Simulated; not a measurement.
# RbNi2: a trial structure relaxed, part 2 of 4

Where does this trial cell of RbNi2 go when cell and atoms are let free?

DFT PBE, scalar-relativistic, plane waves, PAW. Earlier steps stand in the parts before.

### Step 3. Coarse relaxation

input.yaml reads:

```yaml
crystal:
  lattice:
    - [3.37977247, 0.0, 0.0]
    - [-1.68988624, 2.92696882, 0.0]
    - [0.0, 0.0, 16.94557734]
  atoms:
    - { symbol: Rb, position: [0.33333333, 0.66666667, 0.75] }
    - { symbol: Rb, position: [0.66666667, 0.33333333, 0.25] }
    - { symbol: Ni, position: [0.66666667, 0.33333333, 0.58279437], spin: 2.0 }
    - { symbol: Ni, position: [0.66666667, 0.33333333, 0.91720563], spin: 2.0 }
    - { symbol: Ni, position: [0.33333333, 0.66666667, 0.08279437], spin: 2.0 }
    - { symbol: Ni, position: [0.33333333, 0.66666667, 0.41720563], spin: 2.0 }
basis:
  ecutwfc: 420
kpoints:
  mp_grid: { grid: [6, 6, 1] }
hamiltonian:
  xc: pbe
scf:
  occupations: { method: gaussian, width: 0.1 }
  lower_state_search: "off"
output:
  forces: true
  stress: true
  eigenvalues: true
  populations: true
magnetization:
  spin_polarized: true
relax:
  adjacent_minimum: "off"
  f_tol: 0.04
  max_steps: 70
  cell: { stress_tol: 0.4 }
```

Command:

```bash
$ dft run input.yaml --threads 1 --pin off --max-ram 2560MiB --backend cpu --events-out ev --progress --plain --runs-dir out
```

The program printed:

```text
Warning: RAYON_NUM_THREADS=1 ignored (pool sized by the plan → 1); use --threads N
Engine: dft, aarch64-unknown-linux-gnu
Pseudopotentials: kind: paw
Pseudopotential: Rb, paw, valence charge 9, recommended cutoff 420 eV (normal), Rb.paw
Pseudopotential: Ni, paw, valence charge 18, recommended cutoff 420 eV (normal), Ni.paw
Functional definition: PBE
  parameter kappa = 0.804
  parameter beta = 0.06672455060314922
  exchange = pbe_x(kappa = kappa, mu = beta*pi^2/3)
  correlation = pbe_c(beta = beta)
Crystal: 6 atoms, lattice volume = 167.634 Å³
Basis set: ecut = 420 eV, 3273 PW (Γ), exchange–correlation on 48×48×240 points (8 copies of the dense FFT grid, shifted against one another)
Bands: 59, of which v1, the nominal top of the filled ones, is band 45 counted from 1 (44 counted from 0)
Symmetry: 24 space group operations
Space group: P63/mmc (ITA 194), of the structure as read, at distance tolerance 5.5e-5 Å
Magnetic group: BNS 194.263 (UNI 1493), of the structure as read, at distance tolerance 5.5e-5 Å
k-points: 7 of 36
Non-local potential: Rb, projectors of the file, l = 0: 3, l = 1: 2, l = 2: 2
Non-local potential: Ni, projectors of the file, l = 0: 3, l = 1: 2, l = 2: 3, l = 3: 1
PAW form: soft (Blöchl's): semilocal exchange-correlation on the pseudo side does not see the compensation charge
PAW one-centre angular grid: Rb, 110 points (default); XC on 64 Gauss nodes
PAW one-centre angular grid: Ni, 590 points (default); XC on 64 Gauss nodes
Initial density: superposition of atomic densities (chi_scale 0.1, normalization cell, long waves kept (reshape's long-wave potential 0.28 eV rms))
Starting moments: Σ|m| = 8 μB on 4 of 6 sites
Initial wavefunctions: pseudopotential atomic-orbital guess
Functional: x = pbe(κ = 0.804, μ = 0.2195149727645171), c = pbe(β = 0.06672455060314922)
SCF iter   1: F=—  HF=-29884.455846 eV  |F-HF|=—  |Δ(HF+E_count)|=         —  Δρ=5.11e-2 (↑5.11e-2 ↓3.27e-2)  dr2=2.22e1  dr2_m=1.82e0  M=5.577 μB ∫|m|=6.133 μB  β_m=0.30  ethr=3.10e-3  ⟨swp⟩=8.3  Hψ=3538  notcnv=0  defer=2
preconditioner: auto → Kerker (q_TF=auto, 2.460 Å⁻¹)  [metal: Δε(μ)=0.011 eV  Ē_g=6.926 eV  σ=0.100 eV  W_gap=0.06  n_scr=54 (ndim 8)  ℏωp=21.1 eV  f_vac=0.000  D(μ)=24.58/eV (n_scr^D=380)]
spin=Collinear: Kerker preconditioning applied to the charge; magnetization (m = ρ↑ − ρ↓) channel mixes plain (no charge-response kernel on spin).
SCF iter   2: F=—  HF=-29883.860810 eV  |F-HF|=—  |Δ(HF+E_count)|=   5.95e-1  Δρ=9.97e-2 (↑3.94e-2 ↓9.97e-2)  dr2=8.93e0  dr2_m=7.08e0  M=3.462 μB ∫|m|=4.527 μB  β_m=0.30  ethr=3.10e-3  ⟨swp⟩=2.3  Hψ=1339  notcnv=0  defer=62
Mixer restart at iter 2: flushing history
spin-set hold released at iteration 2 (the charge has settled, or the pull on large starting moments outlasts its swing): the magnetisation degrees of freedom join the quasi-Newton model from the next iteration; the mixer history was flushed
SCF iter   3: F=—  HF=-29883.822680 eV  |F-HF|=—  |Δ(HF+E_count)|=   3.81e-2  Δρ=4.45e-2 (↑4.45e-2 ↓2.17e-2)  dr2=9.18e0  dr2_m=1.44e0  M=4.378 μB ∫|m|=5.497 μB  β_m=0.36  ethr=3.10e-3  ⟨swp⟩=2.2  Hψ=1242  notcnv=0  defer=62
SCF iter   4: F=—  HF=-29883.827496 eV  |F-HF|=—  |Δ(HF+E_count)|=   4.82e-3  Δρ=7.97e-2 (↑2.33e-2 ↓7.97e-2)  dr2=5.66e0  dr2_m=3.88e0  M=2.644 μB ∫|m|=3.928 μB  β_m=0.30  ethr=3.10e-3  ⟨swp⟩=2.3  Hψ=1263  notcnv=0  defer=62
SCF iter   5: F=—  HF=-29883.534012 eV  |F-HF|=—  |Δ(HF+E_count)|=   2.93e-1  Δρ=1.77e-2 (↑1.72e-2 ↓1.77e-2)  dr2=1.27e0  dr2_m=4.38e-1  M=3.167 μB ∫|m|=4.290 μB  β_m=0.54  ethr=3.10e-3  ⟨swp⟩=2.2  Hψ=1202  notcnv=0  defer=69
SCF iter   6: F=—  HF=-29883.440806 eV  |F-HF|=—  |Δ(HF+E_count)|=   9.32e-2  Δρ=7.88e-3 (↑7.88e-3 ↓4.55e-3)  dr2=2.02e-1  dr2_m=3.57e-2  M=2.428 μB ∫|m|=3.510 μB  β_m=0.77  ethr=1.41e-3  ⟨swp⟩=2.7  Hψ=1201  notcnv=0  defer=65
SCF iter   7: F=—  HF=-29883.469503 eV  |F-HF|=—  |Δ(HF+E_count)|=   2.87e-2  Δρ=7.64e-3 (↑5.27e-3 ↓7.64e-3)  dr2=2.29e-1  dr2_m=7.61e-3  M=2.344 μB ∫|m|=3.275 μB  β_m=0.89  ethr=2.24e-4  ⟨swp⟩=1.8  Hψ=1019  notcnv=0  defer=66
SCF iter   8: F=—  HF=-29883.474093 eV  |F-HF|=—  |Δ(HF+E_count)|=   4.59e-3  Δρ=3.81e-3 (↑3.81e-3 ↓2.53e-3)  dr2=3.52e-2  dr2_m=2.53e-3  M=2.256 μB ∫|m|=2.950 μB  β_m=0.94  ethr=2.24e-4  ⟨swp⟩=1.9  Hψ=1081  notcnv=0  defer=66
SCF iter   9: F=—  HF=-29883.475347 eV  |F-HF|=—  |Δ(HF+E_count)|=   1.25e-3  Δρ=2.25e-3 (↑1.42e-3 ↓2.25e-3)  dr2=1.59e-2  dr2_m=1.09e-3  M=2.303 μB ∫|m|=3.051 μB  β_m=0.94  ethr=3.91e-5  ⟨swp⟩=2.0  Hψ=1129  notcnv=0  defer=68
SCF iter  10: F=—  HF=-29883.476569 eV  |F-HF|=—  |Δ(HF+E_count)|=   1.22e-3  Δρ=1.58e-3 (↑2.92e-4 ↓1.58e-3)  dr2=4.40e-3  dr2_m=8.17e-4  M=2.299 μB ∫|m|=3.027 μB  β_m=0.97  ethr=1.76e-5  ⟨swp⟩=2.1  Hψ=983  notcnv=0  defer=68
SCF iter  11: F=—  HF=-29883.476757 eV  |F-HF|=—  |Δ(HF+E_count)|=   1.88e-4  Δρ=1.48e-3 (↑1.89e-4 ↓1.48e-3)  dr2=2.94e-3  dr2_m=8.38e-4  M=2.302 μB ∫|m|=3.029 μB  β_m=0.98  ethr=4.89e-6  ⟨swp⟩=1.1  Hψ=760  notcnv=0  defer=68
SCF iter  12: F=—  HF=-29883.476590 eV  |F-HF|=—  |Δ(HF+E_count)|=   1.67e-4  Δρ=6.63e-4 (↑2.39e-4 ↓6.63e-4)  dr2=2.64e-4  dr2_m=3.05e-4  M=2.300 μB ∫|m|=3.028 μB  β_m=0.99  ethr=3.27e-6  ⟨swp⟩=1.1  Hψ=792  notcnv=0  defer=68
SCF iter  13: F=—  HF=-29883.476634 eV  |F-HF|=—  |Δ(HF+E_count)|=   4.47e-5  Δρ=3.41e-4 (↑9.83e-5 ↓3.41e-4)  dr2=2.25e-4  dr2_m=2.49e-5  M=2.304 μB ∫|m|=3.042 μB  β_m=0.90  ethr=2.93e-7  ⟨swp⟩=2.0  Hψ=971  notcnv=0  defer=68
SCF iter  14: F=—  HF=-29883.476624 eV  |F-HF|=—  |Δ(HF+E_count)|=   1.05e-5  Δρ=1.94e-4 (↑1.61e-5 ↓1.94e-4)  dr2=4.40e-5  dr2_m=1.37e-5  M=2.304 μB ∫|m|=3.040 μB  β_m=0.88  ethr=2.50e-7  ⟨swp⟩=1.4  Hψ=782  notcnv=0  defer=68
SCF iter  15: F=—  HF=-29883.476513 eV  |F-HF|=—  |Δ(HF+E_count)|=   1.10e-4  Δρ=1.63e-5 (↑1.01e-5 ↓1.63e-5)  dr2=1.94e-6  dr2_m=1.42e-7  M=2.304 μB ∫|m|=3.041 μB  β_m=0.94  ethr=4.89e-8  ⟨swp⟩=1.9  Hψ=936  notcnv=0  defer=73
SCF iter  16: F=—  HF=-29883.476513 eV  |F-HF|=—  |Δ(HF+E_count)|=   2.39e-7  Δρ=1.30e-5 (↑3.14e-6 ↓1.30e-5)  dr2=1.00e-7  dr2_m=6.48e-8  M=2.304 μB ∫|m|=3.041 μB  β_m=0.97  ethr=2.15e-9  ⟨swp⟩=2.1  Hψ=1044  notcnv=0  defer=73
SCF iter  17: F=-29883.476513 eV  HF=-29883.476513 eV  |F-HF|=9.79e-9  |Δ(HF+E_count)|=   1.01e-7  Δρ=3.38e-6 (↑2.17e-6 ↓3.38e-6)  dr2=2.45e-8  dr2_m=8.17e-9  M=2.304 μB ∫|m|=3.041 μB  ethr=1.11e-10  ⟨swp⟩=12.0  Hψ=3953  notcnv=0
SCF 1 converged in 17 iterations: F = -29883.476513 eV  dr2 = 2.45e-8
relax step   1: F+E_penalty+E_count = -29883.47651332 eV  Δ(F+E_penalty+E_count) = +0.000e0 eV  max|allowed force component| = 7.105e-1 eV/Å  Δτ_max = 0.0000 Å  P = -6.139 GPa  Ω = 167.634 Å³  (17 SCF iters, dr2 threshold 1.00e-7 eV, accepted)
[... from here on, the SCF cycles and remarks between the steps are left out ...]
relax step   2: F+E_penalty+E_count = -29884.88718691 eV  Δ(F+E_penalty+E_count) = -1.411e0 eV  max|allowed force component| = 1.068e0 eV/Å  Δτ_max = 0.1473 Å  P = -6.889 GPa  Ω = 146.062 Å³  energy of the carried Pulay correction = +2.900e-3 eV  (12 SCF iters, dr2 threshold 6.00e-7 eV, accepted)
relax step   3: F+E_penalty+E_count = -29886.59109825 eV  Δ(F+E_penalty+E_count) = -1.704e0 eV  max|allowed force component| = 1.045e0 eV/Å  Δτ_max = 0.1991 Å  P = -4.867 GPa  Ω = 124.906 Å³  energy of the carried Pulay correction = +6.161e-3 eV  (13 SCF iters, dr2 threshold 6.00e-7 eV, accepted)
relax step   4: F+E_penalty+E_count = -29887.00041045 eV  Δ(F+E_penalty+E_count) = -4.093e-1 eV  max|allowed force component| = 8.359e-1 eV/Å  Δτ_max = 0.1950 Å  P = +3.605 GPa  Ω = 114.449 Å³  energy of the carried Pulay correction = +7.954e-3 eV  (11 SCF iters, dr2 threshold 6.00e-7 eV, accepted)
relax step   5: F+E_penalty+E_count = -29887.11209122 eV  Δ(F+E_penalty+E_count) = -1.117e-1 eV  max|allowed force component| = 3.877e-1 eV/Å  Δτ_max = 0.0918 Å  P = -0.310 GPa  Ω = 116.905 Å³  energy of the carried Pulay correction = +7.521e-3 eV  (12 SCF iters, dr2 threshold 6.00e-7 eV, accepted)
relax step   6: F+E_penalty+E_count = -29887.15005627 eV  Δ(F+E_penalty+E_count) = -3.797e-2 eV  max|allowed force component| = 6.541e-2 eV/Å  Δτ_max = 0.0482 Å  P = +0.244 GPa  Ω = 118.864 Å³  energy of the carried Pulay correction = +7.181e-3 eV  (12 SCF iters, dr2 threshold 6.00e-7 eV, accepted)
relax step   7: F+E_penalty+E_count = -29887.18830147 eV  Δ(F+E_penalty+E_count) = -3.825e-2 eV  max|allowed force component| = 1.373e-1 eV/Å  Δτ_max = 0.0330 Å  P = +1.056 GPa  Ω = 120.886 Å³  energy of the carried Pulay correction = +6.835e-3 eV  (15 SCF iters, dr2 threshold 6.00e-7 eV, accepted)
relax step   8: F+E_penalty+E_count = -29887.38319271 eV  Δ(F+E_penalty+E_count) = -1.949e-1 eV  max|allowed force component| = 8.300e-2 eV/Å  Δτ_max = 0.0840 Å  P = +1.778 GPa  Ω = 126.858 Å³  energy of the carried Pulay correction = +5.840e-3 eV  (14 SCF iters, dr2 threshold 6.00e-7 eV, accepted)
relax step   9: F+E_penalty+E_count = -29887.75472949 eV  Δ(F+E_penalty+E_count) = -3.715e-1 eV  max|allowed force component| = 2.062e-1 eV/Å  Δτ_max = 0.1104 Å  P = +1.547 GPa  Ω = 135.556 Å³  energy of the carried Pulay correction = +4.462e-3 eV  (13 SCF iters, dr2 threshold 6.00e-7 eV, accepted)
relax step  10: F+E_penalty+E_count = -29888.29706544 eV  Δ(F+E_penalty+E_count) = -5.423e-1 eV  max|allowed force component| = 6.215e-1 eV/Å  Δτ_max = 0.1011 Å  P = +0.589 GPa  Ω = 142.512 Å³  energy of the carried Pulay correction = +3.416e-3 eV  (14 SCF iters, dr2 threshold 6.00e-7 eV, accepted)
relax step  11: F+E_penalty+E_count = -29888.80284243 eV  Δ(F+E_penalty+E_count) = -5.058e-1 eV  max|allowed force component| = 4.514e-1 eV/Å  Δτ_max = 0.1290 Å  P = -0.056 GPa  Ω = 146.881 Å³  energy of the carried Pulay correction = +2.782e-3 eV  (12 SCF iters, dr2 threshold 6.00e-7 eV, accepted)
relax step  12: F+E_penalty+E_count = -29888.87530672 eV  Δ(F+E_penalty+E_count) = -7.246e-2 eV  max|allowed force component| = 1.998e-1 eV/Å  Δτ_max = 0.1216 Å  P = -1.053 GPa  Ω = 151.175 Å³  energy of the carried Pulay correction = +2.177e-3 eV  (13 SCF iters, dr2 threshold 6.00e-7 eV, accepted)
relax step  13: F+E_penalty+E_count = -29888.91610779 eV  Δ(F+E_penalty+E_count) = -4.080e-2 eV  max|allowed force component| = 4.310e-2 eV/Å  Δτ_max = 0.0680 Å  P = +0.314 GPa  Ω = 150.148 Å³  energy of the carried Pulay correction = +2.320e-3 eV  (10 SCF iters, dr2 threshold 6.00e-7 eV, accepted)
relax step  14: F+E_penalty+E_count = -29888.91918350 eV  Δ(F+E_penalty+E_count) = -3.076e-3 eV  max|allowed force component| = 2.978e-3 eV/Å  Δτ_max = 0.0107 Å  P = -0.011 GPa  Ω = 150.432 Å³  energy of the carried Pulay correction = +2.280e-3 eV  (7 SCF iters, dr2 threshold 6.00e-7 eV, accepted)
relax step  15: F+E_penalty+E_count = -29888.96291940 eV  Δ(F+E_penalty+E_count) = -4.374e-2 eV  max|allowed force component| = 1.326e-2 eV/Å  Δτ_max = 0.0000 Å  P = +0.582 GPa  Ω = 150.432 Å³  stress off target by 8.44e-1 GPa  SCF on the basis re-selected at this cell (its energy is not comparable with the rows above)  (9 SCF iters)
relax step  16: F+E_penalty+E_count = -29888.96959692 eV  Δ(F+E_penalty+E_count) = -6.678e-3 eV  max|allowed force component| = 1.992e-2 eV/Å  Δτ_max = 0.0192 Å  P = +0.023 GPa  Ω = 153.056 Å³  energy of the carried Pulay correction = -3.442e-4 eV  (8 SCF iters, dr2 threshold 6.00e-7 eV, accepted)
relax step  17: F+E_penalty+E_count = -29888.96993724 eV  Δ(F+E_penalty+E_count) = -3.403e-4 eV  max|allowed force component| = 1.989e-2 eV/Å  Δτ_max = 0.0000 Å  P = +0.020 GPa  Ω = 153.056 Å³  stress off target by 2.21e-1 GPa  SCF on the basis re-selected at this cell (its energy is not comparable with the rows above)  (8 SCF iters)
basis re-selected at this cell: Δ(F+E_penalty+E_count) = -3.403e-4 eV, ΔP = -0.003 GPa vs the last step (what re-selecting the basis moved, of the pressure what is left beyond the Pulay correction that the steps carried, after the strain that the cell walked since its last selection, with what the two solves' SCF thresholds leave and, on support functions, any second-order correction that the steps lacked; it is no measure of the basis error at this ecutwfc). This SCF's stress stands 2.21e-1 GPa from its target on what of the cell is left free (relax.cell.stress_tol is 4.00e-1 GPa) and its largest allowed force component is 1.99e-2 eV/Å (relax.f_tol is 4.00e-2 eV/Å): within both
SCF converged after 8 iterations
Magnetization: 2.1671 μB (46.0835 up, 43.9165 down)
Absolute magnetization: 2.9503 μB (∫|ρ↑−ρ↓|, with the PAW one-centre terms)
Spin contamination: 0.0797 ħ² per cell (⟨S²⟩ above its minimum at these occupations)
Per-site moments (μB) at R_I (Å): [(-0.016787950297362342, 1.3164568108312849), (-0.016787950297362093, 1.3164568108312844), (0.6329372726355694, 0.9235758555384479), (0.6329372726355691, 0.9235758555384477), (0.6329372726355689, 0.9235758555384477), (0.6329372726355695, 0.9235758555384479)]
Free energy (F): -29888.969937 eV
Harris-Foulkes:  -29888.969937 eV  (|F-HF|=5.09e-11)
Internal energy: -29888.916384 eV  (E = F + TS)
E sigma→0 (E₀):  -29888.943161 eV
Entropy (-TS):   -0.053553 eV (-8.926 meV/atom)
Fermi energy:    7.608455 eV
--- Per-component energies (eV) ---
  E_band       = -1984.586478
  E_kinetic    = 1514.551993
  E_local      = -24615.071027  (includes V_loc(G=0)·N_el)
  E_nonlocal   = 2906.317052
  E_hartree    = 10557.380557
  E_xc         = -593.260822
  E_vxc        = -701.356044  (∫ρ·V_xc dr)
  E_paw        = -11770.380777  (= ΣΔE_a)
  E_vpaw       = -2203.792888  (= ΣTr[D̂ρ^β])
  E_aug_tail   = 0.001981  (compensation charges beyond the density's cutoff)
  E_ewald      = -7888.455342
  E_smearing   = -0.053553  (= −TS)
  E_closure    = 0.000000  (closes the sum)
  Σ components = -29888.969937   (vs F -29888.969937, Δ=0.00e0)
--- Forces (eV/Å), atoms counted from 1 ---
  atom   1  Rb    -0.00000000    -0.00000000     0.00000000
  atom   2  Rb     0.00000000     0.00000000    -0.00000000
  atom   3  Ni    -0.00000000    -0.00000000    -0.01988825
  atom   4  Ni    -0.00000000    -0.00000000     0.01988825
  atom   5  Ni    -0.00000000     0.00000000    -0.01988825
  atom   6  Ni     0.00000000     0.00000000     0.01988825
  max |Σ_I F_I| component: 1.16e-16 eV/Å
--- Stress (GPa, compression-positive) ---
        0.140529      -0.000000      -0.000000
       -0.000000       0.140529       0.000000
       -0.000000       0.000000      -0.221198
  P = ⅓ Tr σ = 0.0200 GPa (0.200 kbar)
--- Band table (eV; the first three rows and the last of 14) ---
  k-point 0 ↑: bands = ["-95.6529", "-95.6529", "-95.5894", "-95.5894", "-56.2893", "-56.2893", "-56.2893", "-56.2893", "-56.0677", "-56.0677", "-56.0677", "-56.0677", "-55.7192", "-55.7192", "-55.6811", "-55.6811", "-20.3537", "-20.3533", "-4.4598", "-4.4103", "-4.1389", "-4.1389", "-4.1383", "-4.1383", "2.4395", "2.9013", "5.1404", "5.1404", "5.1580", "5.1580", "5.2333", "5.2333", "5.2390", "5.2390", "5.4766", "5.9070", "6.0359", "6.0359", "6.0384", "6.0384", "6.2642", "6.5587", "6.6361", "6.7629", "6.7629", "6.7681", "6.7681", "8.6552", "8.7426", "10.6343", "12.9915", "12.9915", "13.0540", "13.0540", "14.4286", "14.4286", "14.9181", "15.5162", "15.5162"]
[... 3 lines left out ...]
--- Relaxed structure (15 steps of the walk, 15 accepted, 2 SCFs on fresh bases) ---
  F+E_penalty+E_count = -29888.96993724 eV   max|allowed force component| = 1.989e-2 eV/Å   (the final SCF, on the basis selected at the relaxed cell)
  cell:  # Å, volume = 153.0557 Å³
    - [3.828889786413567, 3.2703542288299286e-9, -1.2592231456264863e-33]
    - [-1.9144448960389935, 3.315915821689745, -2.4268241602751714e-33]
    - [-1.183785114253975e-32, -2.247958607588538e-32, 12.055161422225854]
  atoms:
    - { symbol: Rb, position: [0.33333333333333337, 0.6666666666666666, 0.75] }
    - { symbol: Rb, position: [0.6666666666666665, 0.3333333333333332, 0.25000000000000006] }
    - { symbol: Ni, position: [0.6666666666666665, 0.3333333333333332, 0.5147339457948816] }
    - { symbol: Ni, position: [0.6666666666666665, 0.3333333333333332, 0.9852660542051188] }
    - { symbol: Ni, position: [0.33333333333333337, 0.6666666666666666, 0.014733945794881452] }
    - { symbol: Ni, position: [0.33333333333333337, 0.6666666666666666, 0.4852660542051186] }
--- Löwdin populations: 6 sites ---
  site symbol       q [e]    m [muB]
     0     Rb      8.5149    -0.0281
     1     Rb      8.5149    -0.0281
     2     Ni     17.9867     0.6060
     3     Ni     17.9867     0.6060
     4     Ni     17.9867     0.6060
     5     Ni     17.9867     0.6060
  spilling = 0.011373 (of n_electrons = 90.000000)
```

Wall time 6.7 min (1 thread of Arm Neoverse N1, shared host); peak memory 0.5 GiB.

The steps of the relaxation:

```
step  energy from step 1 (eV/cell)  largest force component (eV/Å)  pressure (GPa)  volume (Å³)
   1                        0.0000                          0.7105           -6.14       167.63
   2                       -1.4107                          1.0684           -6.89       146.06
   3                       -3.1146                          1.0448           -4.87       124.91
   4                       -3.5239                          0.8359            3.61       114.45
   5                       -3.6356                          0.3877           -0.31       116.91
   6                       -3.6735                          0.0654            0.24       118.86
   7                       -3.7118                          0.1373            1.06       120.89
   8                       -3.9067                          0.0830            1.78       126.86
   9                       -4.2782                          0.2062            1.55       135.56
  10                       -4.8206                          0.6215            0.59       142.51
  11                       -5.3263                          0.4514           -0.06       146.88
  12                       -5.3988                          0.1998           -1.05       151.17
  13                       -5.4396                          0.0431            0.31       150.15
  14                       -5.4427                          0.0030           -0.01       150.43
  15                       -5.4864                          0.0133            0.58       150.43
  16                       -5.4931                          0.0199            0.02       153.06
  17                       -5.4934                          0.0199            0.02       153.06
```

Step 1 is the start. Steps 15, 17 each repeat the geometry before them on a plane-wave basis chosen anew, so the energy can jump there without any move.

|  | before | after | change |
| --- | --- | --- | --- |
| a (Å) | 3.380 | 3.829 | +13.3 % |
| b (Å) | 3.380 | 3.829 | +13.3 % |
| c (Å) | 16.946 | 12.055 | -28.9 % |
| volume (Å³/atom) | 27.94 | 25.51 | -8.7 % |
| shortest distance (Å) | 3.380 | 2.239 | -33.8 % |
| space group (0.01 Å) | P6_3/mmc | P6_3/mmc | same |

The run keeps the 24 symmetry operations of the start, so it could not have lowered the symmetry.

Site by site:

```tsv
atom	moment in the atom's sphere (μB)	Löwdin electrons
Rb1	-0.02	8.51
Rb2	-0.02	8.51
Ni3	0.63	17.99
Ni4	0.63	17.99
Ni5	0.63	17.99
Ni6	0.63	17.99
```

The Löwdin counts miss 1.02 of the 90 electrons, which the atomic orbitals do not span, so they are no charges.

### Step 4. Coarse relaxation, continued

The end of the coarse run is made exact in the group found at a tolerance of 0.06 Å and reduced to its primitive cell.

input.yaml reads:

```yaml
crystal:
  lattice:
    - [3.8288897864, 0.0, 0.0]
    - [-1.9144448932, 3.3159158233, 0.0]
    - [0.0, 0.0, 12.0551614222]
  atoms:
    - { symbol: Rb, position: [0.3333333333, 0.6666666667, 0.75] }
    - { symbol: Rb, position: [0.6666666667, 0.3333333333, 0.25] }
    - { symbol: Ni, position: [0.6666666667, 0.3333333333, 0.5147339458], spin: 0.7 }
    - { symbol: Ni, position: [0.6666666667, 0.3333333333, 0.9852660542], spin: 0.7 }
    - { symbol: Ni, position: [0.3333333333, 0.6666666667, 0.0147339458], spin: 0.7 }
    - { symbol: Ni, position: [0.3333333333, 0.6666666667, 0.4852660542], spin: 0.7 }
basis:
  ecutwfc: 420
kpoints:
  mp_grid: { grid: [6, 6, 2] }
hamiltonian:
  xc: pbe
scf:
  occupations: { method: gaussian, width: 0.1 }
  lower_state_search: "off"
output:
  forces: true
  stress: true
  eigenvalues: true
  populations: true
magnetization:
  spin_polarized: true
relax:
  adjacent_minimum: "off"
  f_tol: 0.04
  max_steps: 70
  cell: { stress_tol: 0.4 }
```

Command:

```bash
$ dft run input.yaml --threads 1 --pin off --max-ram 2560MiB --backend cpu --events-out ev --progress --plain --runs-dir out
```

The program printed (excerpt; [...] marks lines left out):

```text
[...]
relax step   3: F+E_penalty+E_count = -29888.92215506 eV  Δ(F+E_penalty+E_count) = -1.306e-5 eV  max|allowed force component| = 3.796e-2 eV/Å  Δτ_max = 0.0000 Å  P = +0.033 GPa  Ω = 152.948 Å³  stress off target by 1.63e-1 GPa  SCF on the basis re-selected at this cell (its energy is not [...]
SCF converged after 5 iterations
Magnetization: 2.0295 μB (46.0147 up, 43.9853 down)
[...]
    - { symbol: Ni, position: [0.33333333333333337, 0.6666666666666667, 0.014354063818831543] }
    - { symbol: Ni, position: [0.33333333333333337, 0.6666666666666667, 0.4856459361811685] }
--- Löwdin populations: 6 sites ---
  site symbol       q [e]    m [muB]
     0     Rb      8.4952    -0.0465
     1     Rb      8.4952    -0.0465
     2     Ni     17.9934     0.5826
     3     Ni     17.9934     0.5826
     4     Ni     17.9934     0.5826
     5     Ni     17.9934     0.5826
  spilling = 0.011510 (of n_electrons = 90.000000)
```

Run time: 1.8 min. Hardware: 1 thread of Arm Neoverse N1, shared host; peak memory 0.53 GiB.

Per atom:

```tsv
atom	moment in the atom's sphere (μB)	Löwdin electrons
Rb1	-0.02	8.50
Rb2	-0.02	8.50
Ni3	0.61	17.99
Ni4	0.61	17.99
Ni5	0.61	17.99
Ni6	0.61	17.99
```

The Löwdin counts miss 1.04 of the 90 electrons, which the atomic orbitals do not span, so they are no charges.

[end of part 2 of 4]
